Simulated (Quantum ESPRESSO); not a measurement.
# In3Cu under changes of volume

One of the cells (22.521 Å³/atom); the others are scaled copies at fixed shape and fractional positions:

```
CELL_PARAMETERS angstrom
4.48277 0.00000 0.00000
0.00000 4.48277 0.00000
0.00000 0.00000 4.48277
ATOMIC_POSITIONS crystal
In 0.50000 0.50000 0.00000
In 0.50000 0.00000 0.50000
In 0.00000 0.50000 0.50000
Cu 0.00000 0.00000 0.00000
```

The cell comes from a database or a generator and needn't be the stable form of this composition.

```yaml
Program: Quantum ESPRESSO 7.5
Functional: PBE
Potentials_or_basis: SSSP 1.3 efficiency PBE
Cutoff: 748 eV
Density_cutoff: 5987 eV
k_mesh: 6 × 6 × 6
Occupations: fermi-dirac, width 0.05 eV
Spin: no spin polarisation
```

| volume (Å³/atom) | energy over the lowest point (meV/atom) | pressure (GPa) |
| --- | --- | --- |
| 21.169 | ? | ? |
| 21.620 | 9.85 | 2.7 |
| 22.070 | 3.45 | 1.5 |
| 22.521 | 0.30 | 0.5 |
| 22.971 | 0.00 | -0.5 |
| 23.421 | 2.23 | -1.3 |
| 23.872 | 6.68 | -2.0 |

Task: What does the run at 21.169 Å³/atom give?

Result: Energy over the lowest point 19.79 meV/atom; pressure 4.0 GPa.

Worked out: A Birch-Murnaghan fit of order 3 (a polynomial in V^(-2/3)) to the other rows has its minimum at 22.79 Å³/atom with B0 = V·E''(V) = 48 GPa and B' = 5.4. It gives 19.95 meV/atom at 21.169 Å³/atom, against the run's 19.79, and -dE/dV = 4.3 GPa, against 4.0.

Energies are extrapolated to zero smearing.

Cost: 7 timed runs behind this (PBE single point; inputs of 4 atoms) needed 73 to 97 s of wall time each (median 84 s), on one thread of Arm Neoverse V1. Launch command: `OMP_NUM_THREADS=1 pw.x -in pw.in > pw.out`. The hosts were shared, so the times are rough.
